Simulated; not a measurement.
# Sr2LiFeO3F: where the electrons are, part 2 of 2

Aim: see in Sr2LiFeO3F how the density differs from that of free atoms, which states sit where, how the density follows a moved atom, how charge passes between sublattices and how expansion changes the bonding charge. The geometry is as listed and is not relaxed.

DFT LDA, scalar-relativistic, plane waves, PAW. The steps go on from the part before.

## 8. The cell at 112 % of its volume

Fractional coordinates and the k mesh are kept.

The input, input.yaml:

```yaml
crystal:
  lattice:
    - [4.1659313596, 0.0, 0.0]
    - [-0.0142606977, 4.2515121659, 0.0]
    - [-0.063672753, -0.0271688521, 7.1949391432]
  atoms:
    - { symbol: Li, position: [0.901419, 0.089675, 0.499191] }
    - { symbol: Sr, position: [0.412455, 0.5921, 0.252304] }
    - { symbol: Sr, position: [0.400177, 0.587607, 0.739499] }
    - { symbol: Fe, position: [0.908093, 0.088687, 0.993296], spin: 2.91 }
    - { symbol: O, position: [0.408158, 0.088616, 0.966148], spin: 0.16 }
    - { symbol: O, position: [0.908859, 0.588445, 0.023414], spin: 0.16 }
    - { symbol: O, position: [0.897078, 0.592346, 0.520663] }
    - { symbol: F, position: [0.397094, 0.092895, 0.459188] }
magnetization:
  spin_polarized: true
basis:
  ecutwfc: 420
  fft_grid_basis: typed
kpoints:
  mp_grid: { grid: [6, 6, 4] }
hamiltonian:
  xc: lda
scf:
  occupations: { method: gaussian, width: 0.05 }
output:
  forces: true
  stress: true
  eigenvalues: true
  bader: true
  write_density: true
  volumetric_format: npy
  populations: true
  elf: true
```

Started as:

```
dft run input.yaml --threads 2 --pin off --max-ram 4096MiB --backend cpu --events-out ev --progress --plain --runs-dir out
```

The log of the run:

```text
Warning: RAYON_NUM_THREADS=2 ignored (pool sized by the plan → 2); use --threads N
Engine: dft, x86_64-unknown-linux-gnu
Pseudopotentials: kind: paw
Pseudopotential: Li, paw, valence charge 3, recommended cutoff 420 eV (normal), Li.paw
Pseudopotential: Sr, paw, valence charge 10, recommended cutoff 420 eV (normal), Sr.paw
Pseudopotential: Fe, paw, valence charge 16, recommended cutoff 420 eV (normal), Fe.paw
Pseudopotential: O, paw, valence charge 6, recommended cutoff 420 eV (normal), O.paw
Pseudopotential: F, paw, valence charge 7, recommended cutoff 420 eV (normal), F.paw
Functional definition: SPW92
  exchange = slater_x
  correlation = pw_c
Crystal: 8 atoms, lattice volume = 127.433 Å³
Basis set: ecut = 420 eV, 2463 PW (Γ)
Bands: 42, of which v1, the nominal top of the filled ones, is band 32 counted from 1 (31 counted from 0)
Symmetry: 1 space group operations
Space group: P1 (ITA 1), of the structure as read, at distance tolerance 5.0e-5 Å
Magnetic group: BNS 1.1 (UNI 1), of the structure as read, at distance tolerance 5.0e-5 Å
k-points: 76 of 144 (time reversal used)
Non-local potential: Li, projectors of the file, l = 0: 3, l = 1: 2, l = 2: 1
Non-local potential: Sr, projectors of the file, l = 0: 3, l = 1: 2, l = 2: 2
Non-local potential: Fe, projectors of the file, l = 0: 3, l = 1: 2, l = 2: 3, l = 3: 1
Non-local potential: O, projectors of the file, l = 0: 2, l = 1: 2, l = 2: 1
Non-local potential: F, projectors of the file, l = 0: 2, l = 1: 2, l = 2: 1
PAW form: soft (Blöchl's): semilocal exchange-correlation on the pseudo side does not see the compensation charge
PAW frozen core: Sr, regenerated for the run's functional, and the local potential with it (the file was generated under x = pbe(κ = 0.804, μ = 0.2195149727645171), c = pbe(β = 0.06672455060314922))
PAW frozen core: Fe, regenerated for the run's functional, and the local potential with it (the file was generated under x = pbe(κ = 0.804, μ = 0.2195149727645171), c = pbe(β = 0.06672455060314922))
PAW frozen core: O, regenerated for the run's functional, and the local potential with it (the file was generated under x = pbe(κ = 0.804, μ = 0.2195149727645171), c = pbe(β = 0.06672455060314922))
PAW frozen core: F, regenerated for the run's functional, and the local potential with it (the file was generated under x = pbe(κ = 0.804, μ = 0.2195149727645171), c = pbe(β = 0.06672455060314922))
PAW one-centre angular grid: Li, 110 points (default); XC on 64 Gauss nodes
PAW one-centre angular grid: Sr, 110 points (default); XC on 64 Gauss nodes
PAW one-centre angular grid: Fe, 590 points (default); XC on 64 Gauss nodes
PAW one-centre angular grid: O, 110 points (default); XC on 64 Gauss nodes
PAW one-centre angular grid: F, 110 points (default); XC on 64 Gauss nodes
Initial density: superposition of atomic densities (chi_scale 0.1, normalization cell, long waves kept (reshape's long-wave potential 0.34 eV rms))
Starting moments: Σ|m| = 3.23 μB on 3 of 8 sites
Initial wavefunctions: pseudopotential atomic-orbital guess
Functional: x = slater, c = lda
SCF iter   1: F=—  HF=-13983.750403 eV  |F-HF|=—  |Δ(HF+E_count)|=         —  Δρ=1.61e-1 (↑1.38e-1 ↓1.61e-1)  dr2=1.41e2  dr2_m=7.61e-1  M=1.980 μB ∫|m|=2.201 μB  β_m=0.30  ethr=3.10e-3  ⟨swp⟩=8.5  Hψ=31812  notcnv=0  defer=15
Mixer restart at iter 1: flushing history
preconditioner: auto → Kerker (q_TF=auto, 2.432 Å⁻¹)  [metal: Δε(μ)=0.001 eV  Ē_g=11.829 eV  σ=0.050 eV  W_gap=0.01  n_scr=36 (ndim 8)  ℏωp=23.3 eV  f_vac=0.000  D(μ)=10.00/eV (n_scr^D=116)]
spin=Collinear: Kerker preconditioning applied to the charge; magnetization (m = ρ↑ − ρ↓) channel mixes plain (no charge-response kernel on spin).
SCF iter   2: F=—  HF=-13977.090157 eV  |F-HF|=—  |Δ(HF+E_count)|=    6.66e0  Δρ=4.81e-2 (↑3.35e-2 ↓4.81e-2)  dr2=4.27e0  dr2_m=6.44e-1  M=3.461 μB ∫|m|=3.582 μB  β_m=0.29  ethr=3.10e-3  ⟨swp⟩=4.0  Hψ=20723  notcnv=0  defer=496
SCF iter   3: F=—  HF=-13976.414714 eV  |F-HF|=—  |Δ(HF+E_count)|=   6.75e-1  Δρ=3.21e-2 (↑2.40e-2 ↓3.21e-2)  dr2=2.25e0  dr2_m=4.58e-1  M=3.500 μB ∫|m|=3.615 μB  β_m=0.64  ethr=3.10e-3  ⟨swp⟩=2.3  Hψ=12356  notcnv=0  defer=626
SCF iter   4: F=—  HF=-13976.917466 eV  |F-HF|=—  |Δ(HF+E_count)|=         —  Δρ=1.21e-2 (↑8.33e-3 ↓1.21e-2)  dr2=9.38e-1  dr2_m=1.39e-2  M=3.573 μB ∫|m|=3.723 μB  β_m=0.64  ethr=3.10e-3  ⟨swp⟩=2.9  Hψ=12109  notcnv=0  defer=625
Mixer restart at iter 4: flushing history
SCF iter   5: F=—  HF=-13976.815237 eV  |F-HF|=—  |Δ(HF+E_count)|=   1.02e-1  Δρ=8.46e-3 (↑8.46e-3 ↓6.29e-3)  dr2=4.08e-1  dr2_m=2.19e-2  M=3.658 μB ∫|m|=3.796 μB  β_m=0.73  ethr=1.46e-3  ⟨swp⟩=2.5  Hψ=10182  notcnv=0  defer=625
SCF iter   6: F=—  HF=-13976.732868 eV  |F-HF|=—  |Δ(HF+E_count)|=   8.24e-2  Δρ=4.52e-3 (↑3.78e-3 ↓4.52e-3)  dr2=2.58e-1  dr2_m=6.49e-4  M=3.634 μB ∫|m|=3.786 μB  β_m=0.85  ethr=6.38e-4  ⟨swp⟩=2.3  Hψ=10045  notcnv=0  defer=622
SCF iter   7: F=—  HF=-13976.649521 eV  |F-HF|=—  |Δ(HF+E_count)|=   8.33e-2  Δρ=6.67e-3 (↑2.50e-3 ↓6.67e-3)  dr2=1.06e-1  dr2_m=1.18e-2  M=3.580 μB ∫|m|=3.731 μB  β_m=0.92  ethr=4.03e-4  ⟨swp⟩=3.2  Hψ=10594  notcnv=0  defer=621
SCF iter   8: F=—  HF=-13976.649260 eV  |F-HF|=—  |Δ(HF+E_count)|=         —  Δρ=3.45e-3 (↑3.45e-3 ↓2.88e-3)  dr2=3.21e-2  dr2_m=8.42e-3  M=3.536 μB ∫|m|=3.696 μB  β_m=0.92  ethr=1.65e-4  ⟨swp⟩=2.4  Hψ=12534  notcnv=0  defer=637
Mixer restart at iter 8: flushing history
SCF iter   9: F=—  HF=-13976.644152 eV  |F-HF|=—  |Δ(HF+E_count)|=   5.11e-3  Δρ=1.96e-3 (↑1.20e-3 ↓1.96e-3)  dr2=2.88e-2  dr2_m=5.59e-4  M=3.522 μB ∫|m|=3.681 μB  β_m=0.96  ethr=5.02e-5  ⟨swp⟩=2.0  Hψ=11434  notcnv=0  defer=633
SCF iter  10: F=—  HF=-13976.642127 eV  |F-HF|=—  |Δ(HF+E_count)|=   2.03e-3  Δρ=2.33e-3 (↑2.33e-3 ↓1.90e-3)  dr2=1.92e-2  dr2_m=1.64e-4  M=3.515 μB ∫|m|=3.682 μB  β_m=0.79  ethr=4.50e-5  ⟨swp⟩=2.1  Hψ=11981  notcnv=0  defer=638
SCF iter  11: F=—  HF=-13976.637635 eV  |F-HF|=—  |Δ(HF+E_count)|=   4.49e-3  Δρ=7.86e-4 (↑7.86e-4 ↓4.33e-4)  dr2=6.16e-3  dr2_m=1.82e-4  M=3.515 μB ∫|m|=3.680 μB  β_m=0.89  ethr=3.00e-5  ⟨swp⟩=2.0  Hψ=13055  notcnv=0  defer=638
SCF iter  12: F=—  HF=-13976.636588 eV  |F-HF|=—  |Δ(HF+E_count)|=   1.05e-3  Δρ=9.17e-4 (↑7.73e-4 ↓9.17e-4)  dr2=4.23e-3  dr2_m=4.04e-5  M=3.519 μB ∫|m|=3.688 μB  β_m=0.77  ethr=9.63e-6  ⟨swp⟩=2.0  Hψ=10330  notcnv=0  defer=638
SCF iter  13: F=—  HF=-13976.635204 eV  |F-HF|=—  |Δ(HF+E_count)|=   1.38e-3  Δρ=4.07e-4 (↑1.81e-4 ↓4.07e-4)  dr2=3.19e-4  dr2_m=3.62e-5  M=3.521 μB ∫|m|=3.692 μB  β_m=0.89  ethr=6.60e-6  ⟨swp⟩=2.0  Hψ=10925  notcnv=0  defer=638
SCF iter  14: F=—  HF=-13976.635261 eV  |F-HF|=—  |Δ(HF+E_count)|=   5.75e-5  Δρ=1.09e-4 (↑1.05e-4 ↓1.09e-4)  dr2=8.51e-5  dr2_m=4.49e-7  M=3.517 μB ∫|m|=3.688 μB  β_m=0.79  ethr=4.99e-7  ⟨swp⟩=2.1  Hψ=10875  notcnv=0  defer=638
SCF iter  15: F=—  HF=-13976.635249 eV  |F-HF|=—  |Δ(HF+E_count)|=   1.20e-5  Δρ=5.99e-5 (↑5.99e-5 ↓5.41e-5)  dr2=2.21e-5  dr2_m=6.00e-7  M=3.517 μB ∫|m|=3.688 μB  β_m=0.80  ethr=1.33e-7  ⟨swp⟩=2.0  Hψ=8741  notcnv=0  defer=638
SCF iter  16: F=—  HF=-13976.635245 eV  |F-HF|=—  |Δ(HF+E_count)|=   4.11e-6  Δρ=2.01e-5 (↑1.92e-5 ↓2.01e-5)  dr2=7.35e-6  dr2_m=8.23e-9  M=3.517 μB ∫|m|=3.688 μB  β_m=0.90  ethr=3.45e-8  ⟨swp⟩=2.0  Hψ=8694  notcnv=0  defer=638
SCF iter  17: F=—  HF=-13976.635244 eV  |F-HF|=—  |Δ(HF+E_count)|=   1.78e-6  Δρ=1.14e-5 (↑8.08e-6 ↓1.14e-5)  dr2=9.13e-7  dr2_m=1.20e-8  M=3.517 μB ∫|m|=3.688 μB  β_m=0.88  ethr=1.15e-8  ⟨swp⟩=2.8  Hψ=9684  notcnv=0  defer=638
SCF iter  18: F=—  HF=-13976.635243 eV  |F-HF|=—  |Δ(HF+E_count)|=   1.80e-7  Δρ=4.35e-6 (↑4.35e-6 ↓4.14e-6)  dr2=7.18e-8  dr2_m=1.03e-8  M=3.517 μB ∫|m|=3.688 μB  β_m=0.88  ethr=1.43e-9  ⟨swp⟩=2.0  Hψ=9042  notcnv=0  defer=638
SCF iter  19: F=-13976.635243 eV  HF=-13976.635243 eV  |F-HF|=2.92e-8  |Δ(HF+E_count)|=   7.67e-9  Δρ=2.82e-6 (↑1.74e-6 ↓2.82e-6)  dr2=3.55e-8  dr2_m=5.70e-10  M=3.517 μB ∫|m|=3.688 μB  ethr=1.12e-10  ⟨swp⟩=12.3  Hψ=34099  notcnv=0
SCF 1 converged in 19 iterations: F = -13976.635243 eV  dr2 = 3.55e-8
SCF converged after 19 iterations
Magnetization: 3.5168 μB (33.7584 up, 30.2416 down)
Absolute magnetization: 3.6887 μB (∫|ρ↑−ρ↓|, with the PAW one-centre terms)
Spin contamination: 0.0602 ħ² per cell (⟨S²⟩ above its minimum at these occupations)
Per-site moments (μB) at R_I (Å): [(-0.0015948393664668517, 0.8610688705630137), (-0.0027176879643288914, 1.0702852777638308), (-0.0018504271104247258, 1.0768171595969236), (2.9993077165538096, 0.8621713658120761), (0.14452742596996462, 0.8621713658120761), (0.14622607095397064, 0.8806639416622102), (-0.0019737184250649114, 0.8747700023528181), (-0.001795389265905138, 0.8610688705630137)]
Free energy (F): -13976.635243 eV
Harris-Foulkes:  -13976.635243 eV  (|F-HF|=2.92e-8)
Internal energy: -13976.632324 eV  (E = F + TS)
E sigma→0 (E₀):  -13976.633784 eV
Entropy (-TS):   -0.002919 eV (-0.365 meV/atom)
Fermi energy:    6.981528 eV
--- Per-component energies (eV) ---
  E_band       = -709.415997
  E_kinetic    = 1567.917051
  E_local      = -6465.430328  (includes V_loc(G=0)·N_el)
  E_nonlocal   = 834.133797
  E_hartree    = 2395.366868
  E_xc         = -760.157909
  E_vxc        = -861.548641  (∫ρ·V_xc dr)
  E_paw        = -7147.487993  (= ΣΔE_a)
  E_vpaw       = -575.220612  (= ΣTr[D̂ρ^β])
  E_aug_tail   = 0.010035  (compensation charges beyond the density's cutoff)
  E_ewald      = -4402.377670
  E_core_change = 1.393823  (= ΣΔE_core)
  E_smearing   = -0.002919  (= −TS)
  E_closure    = 0.000000  (closes the sum)
  Σ components = -13976.635243   (vs F -13976.635243, Δ=0.00e0)
--- Forces (eV/Å), atoms counted from 1 ---
  atom   1  Li     0.01669376    -0.00036095    -0.02534875
  atom   2  Sr     0.00742902    -0.01766219     0.21929818
  atom   3  Sr     0.01226474     0.00727384    -0.13843565
  atom   4  Fe    -0.02450381     0.02080251    -0.02533522
  atom   5  O     -0.00271290    -0.00820461     0.34318856
  atom   6  O     -0.00629338    -0.00128819    -0.33815340
  atom   7  O     -0.02767121     0.00004573     0.09958073
  atom   8  F      0.02479020    -0.00062163    -0.13468704
  max |Σ_I F_I| component: 1.07e-4 eV/Å
--- Stress (GPa, compression-positive) ---
      -20.705641       0.256176       0.011070
        0.256176     -18.786969       0.050291
        0.011070       0.050290     -10.599323
  P = ⅓ Tr σ = -16.6973 GPa (-166.973 kbar)
--- Band table (eV; the first three rows and the last of 152) ---
  k-point 0 ↑: bands = ["-81.7018", "-48.3383", "-48.3200", "-47.6745", "-36.8997", "-27.2966", "-27.0963", "-16.0295", "-11.1880", "-10.1763", "-9.4163", "-9.3562", "-9.2530", "-9.2012", "-9.0310", "-8.9751", "-7.8665", "1.5537", "1.6526", "1.7268", "2.4505", "2.5597", "3.0406", "3.6919", "3.6927", "3.7453", "3.7848", "4.5130", "4.6360", "4.7417", "4.7927", "5.4383", "5.5626", "5.6750", "7.6726", "10.1968", "10.3146", "11.4816", "12.4971", "12.8460", "13.4169", "13.8117"]
  k-point 1 ↑: bands = ["-81.7018", "-48.3383", "-48.3200", "-47.6745", "-36.8997", "-27.2952", "-27.0979", "-16.0291", "-11.1643", "-10.1846", "-9.4601", "-9.4106", "-9.2513", "-9.2075", "-9.0367", "-8.8704", "-7.8845", "1.6172", "1.6591", "1.7527", "2.4560", "2.5361", "3.0000", "3.6893", "3.6927", "3.7422", "3.7893", "4.5252", "4.6083", "4.7575", "4.7929", "5.3919", "5.4373", "5.6280", "8.0005", "9.8064", "10.6700", "11.7687", "12.7217", "12.9029", "13.3366", "13.4384"]
  k-point 2 ↑: bands = ["-81.7018", "-48.3383", "-48.3200", "-47.6745", "-36.8997", "-27.2938", "-27.0994", "-16.0287", "-11.1391", "-10.1945", "-9.5391", "-9.4047", "-9.2468", "-9.2140", "-9.0424", "-8.7920", "-7.9038", "1.6523", "1.7039", "1.7805", "2.4615", "2.5108", "2.9315", "3.6927", "3.7219", "3.7394", "3.7940", "4.5290", "4.5772", "4.7722", "4.7964", "5.2384", "5.4341", "5.5791", "8.4800", "9.2564", "11.6721", "11.8164", "12.4628", "12.7418", "12.9927", "13.2246"]
  k-point 75 ↓: bands = ["-78.1606", "-44.7540", "-44.7457", "-44.5224", "-36.9016", "-27.2783", "-27.0847", "-16.0827", "-10.5834", "-10.4489", "-9.7491", "-9.3888", "-9.3547", "-9.1825", "-8.8510", "-8.7320", "-7.7573", "1.1163", "1.6270", "1.8044", "1.9873", "2.5994", "2.6997", "3.6361", "3.9168", "5.3335", "5.4319", "5.6080", "5.6489", "6.3719", "7.7239", "7.7854", "7.8475", "8.8390", "10.1925", "10.3942", "11.9211", "12.3656", "12.5939", "13.1562", "13.2463", "13.4816"]
--- Löwdin populations: 8 sites ---
  site symbol       q [e]    m [muB]
     0     Li      2.3617    -0.0115
     1     Sr      8.3366    -0.0076
     2     Sr      8.3377    -0.0057
     3     Fe     15.1055     3.1802
     4      O      7.0389     0.1923
     5      O      7.0505     0.1898
     6      O      7.2576    -0.0024
     7      F      7.7353    -0.0018
  spilling = 0.012129 (of n_electrons = 64.000000)
--- Bader charges: 8 sites ---
  site symbol  charge [e]  shift [e]    m [muB]
     0     Li      0.8828     0.0007    -0.0029
     1     Sr      1.5645     0.0000    -0.0097
     2     Sr      1.5373     0.0000    -0.0069
     3     Fe      0.9947     0.0016     3.2074
     4      O     -1.2759     0.0007     0.1738
     5      O     -1.2783     0.0009     0.1749
     6      O     -1.5191     0.0004    -0.0108
     7      F     -0.9060     0.0003    -0.0090
  estimated error of the sums over rays = 5.3e-4 e
```

Run time: 41 s. Hardware: 2 threads of AMD EPYC 9R45 (Zen 5), shared host; peak memory 0.84 GiB.

Deformation density at this volume.

Deformation density in a lattice plane of the grid's cell (edges 4.17 and 7.20 Å, at 0.089 of the third edge), which holds Li and Fe and O and F.

Ten even steps from ' ' (-0.25 e/Å³) to '@' (0.54 e/Å³):
```
..::--==--..::::==--::..++##
==::----==========--::--**%%
--::--------==------::----==
--::::------------::::::----
::::::::::::::::::::::::::::
::::::::::::::::::::::::::::
::::::::::::::::::::::::::::
::::::------------::::::::::
----------====----------::::
::----====----====----::::..
------====----====------::::
::------====--==------::::::
::::----------------::::::::
::::::::--------::::::::::::
::::::::::::::::::::::::::::
--::::::::::::::::::::::----
--::::::----------::::------
==::::------------::::--++**
::::::--========----::::##@@
  ::--==--::::--==--::..    
```
Columns run along the first of these edges and rows up along the second, over one cell in 14 and 20 even steps from the bottom left corner. Atoms in the plane (fractional): Li at (0.90, 0.50), Fe at (0.91, 0.99), O at (0.41, 0.97), F at (0.40, 0.46).

> Describe the bonding charge.

- F–Li (2.09 Å): Δρ is +0.03 e/Å³ at the midpoint: little charge gathers at the midpoint.
- Fe–O (2.09 Å): Δρ is +0.04 e/Å³ at the midpoint.
- Li–O (2.12 Å): Δρ is +0.07 e/Å³ at the midpoint.
- Outside the cores the largest gain is 0.16 e/Å³, at the edge of the O core regions, and the largest loss 0.07 e/Å³, at the edge of the Fe core regions.
- In all about 0.23 e an atom is rearranged against the free atoms.
- Bader charges: Li +0.88, Sr +1.55, Fe +0.99, O −1.52 to −1.28 and F −0.91 e.

## 9. Results

What follows sums up all 2 parts.

```
                          quantity                                                                                                  value
                   gap on the mesh                                                                                           none (metal)
                          pressure                                                                                              -11.2 GPa
                     Bader charges                                     Li +0.88, Sr +1.51 to +1.54, Fe +1.01, O -1.51 to -1.27, F -0.89 e
                            moment                                                                                           3.50 μB/cell
     the states at the Fermi level                                                                           Fe 3d (90 %) and O 2p (10 %)
stiffness against the shift of Li1                                                                                              2.4 eV/Å²
                   at 112 % volume  -16.7 GPa, gap none (metal), Bader Li +0.88, Sr +1.54 to +1.56, Fe +0.99, O -1.52 to -1.28, F -0.91 e
```

F–Li goes from 2.01 to 2.09 Å with the volume, and the deformation density at its midpoint stays at +0.03 e/Å³. With one magnetic atom in the cell only ferromagnetic order fits, and no U was applied, so an antiferromagnetic state was not tested. Without a U such compounds often come out metallic though many are antiferromagnetic insulators.
